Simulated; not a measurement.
# PbSe (Pm-3m): single point from a YAML input

Aim: a single point from a YAML input, for PbSe (Pm-3m), run from a script.

Computed with an electronic-structure code, driven from Python. Level of theory: DFT CAM-B3LYP, plane waves, PAW.

### 1 The structure

Symmetry: Pm-3m, No. 221, cubic system. Conventional cell: a = 3.784 Å, b = 3.784 Å, c = 3.784 Å, α = 90.00°, β = 90.00°, γ = 90.00°. Pb (site symmetry m-3m) has 8 Se at 3.28 Å as nearest neighbours. Se (site symmetry m-3m) is surrounded by 8 Pb at 3.28 Å.

scf.yaml, read by the script:

```yaml
crystal:
  lattice:
    - [3.784322, 0.0, 0.0]
    - [0.0, 3.784322, 0.0]
    - [0.0, 0.0, 3.784322]
  atoms:
    - { symbol: Pb, position: [0.0, 0.0, 0.0] }
    - { symbol: Se, position: [0.5, 0.5, 0.5] }
kpoints:
  mp_grid: { kspacing: 0.4 }
hamiltonian:
  xc: cam_b3lyp
scf:
  occupations: { method: methfessel_paxton, width: 0.05 }
  n_extra_bands: 1
basis:
  ecutwfc: "470 eV"
output:
  stress: true
  eigenvalues: true
```

### 2 The script

Input file yaml_run_pbse.py:

```python
import dft as az


def main() -> None:
    out = az.Session.from_deck("scf.yaml").plan().execute()
    rep = out.report

    print(f"free energy      {rep['free_energy_ev']:.5f} eV")
    print(f"per atom         {rep['free_energy_ev'] / len(out.lattice.sites):.5f} eV")
    print(f"SCF iterations   {rep['n_iterations']}  (converged: {rep['converged']})")

    print("band  energy (eV)  occupation (first spin channel), at k =", rep["kpoints_frac"][0])
    for band, (e, occ) in enumerate(zip(rep["eigenvalues_ev"][0], rep["occupations"][0]), start=1):
        print(f"{band:4d} {e:12.4f} {occ:9.4f}")


if __name__ == "__main__":
    main()
```

### 3 The run

The run is started by

```sh
python yaml_run_pbse.py
```

Output:

```text
DeckWarning: output.stress: scf.convergence.dr2_threshold = 1e-7 eV (the SCF's general default) is looser than the 2e-10 eV advised for a printed stress (1e-10 eV for each atom of the cell: 2). What an SCF threshold leaves in a stress goes as its square root, and in the free energy as the threshold itself, and one [...]
DeckWarning: output.stress: scf.exx.energy_threshold = 1e-6 eV is looser than the 2e-8 eV advised for a stress under a hybrid functional (1e-8 eV for each atom of the cell: 2). Every SCF of the exchange loop can meet its threshold on dr2 while the loop round them stops early: no threshold on dr2 bounds what that [...]
free energy      -17422.88557 eV
per atom         -8711.44279 eV
SCF iterations   18  (converged: True)
band  energy (eV)  occupation (first spin channel), at k = [0.0, 0.0, 0.0]
   1     -42.2767    2.0000
   2     -42.2767    2.0000
   3     -42.2767    2.0000
   4     -42.2748    2.0000
   5     -42.2748    2.0000
   6     -11.4393    2.0000
   7     -11.4393    2.0000
   8     -11.2853    2.0000
   9     -11.2853    2.0000
  10     -11.2853    2.0000
  11      -7.3631    2.0000
  12       0.0318    2.0000
  13       6.2304    2.0000
  14       6.2304    2.0000
  15       6.2304    2.0000
  16      16.7700    0.0000
```

(Warnings from the package without file and line, shortened, repeats left out.)

Wall time 38 s (1 thread of Intel Xeon 6975P-C (Granite Rapids), shared host); peak memory 1.6 GiB.

### 4 The run's own record

The report of the run holds:

```
                                                                  item         value
                                                     SCF cycles in all            18
                                                       k-points solved            10
                                                           plane waves          1237
                                                                 bands            16
                                                     valence electrons            30
                                                      free energy (eV)  -17422.88557
                                                      Fermi level (eV)         9.585
lowest empty less highest filled level on the mesh, by band count (eV)         2.827
                              pressure (GPa; positive when compressed)          0.57
```

### 5 What came out

| quantity | value |
| --- | --- |
| free energy | -17422.8856 eV (-8711.4428 eV/atom) |
| gap on the mesh | 2.83 eV |
| pressure | 0.57 GPa |

What this shows: On the mesh the gap is 2.83 eV; the true edges may lie between its points. No spin-orbit coupling was included, so the levels of the heavy atoms aren't split. The pressure of 0.6 GPa means that the cell would grow if relaxed at this level. Caveats:
- The computed bands are complete only to about 1.4 eV above the Fermi level.
- The structure comes from a database of computed cells and needn't be a stable or known phase.
- Levels are Kohn-Sham eigenvalues on this mesh, without spin-orbit coupling.
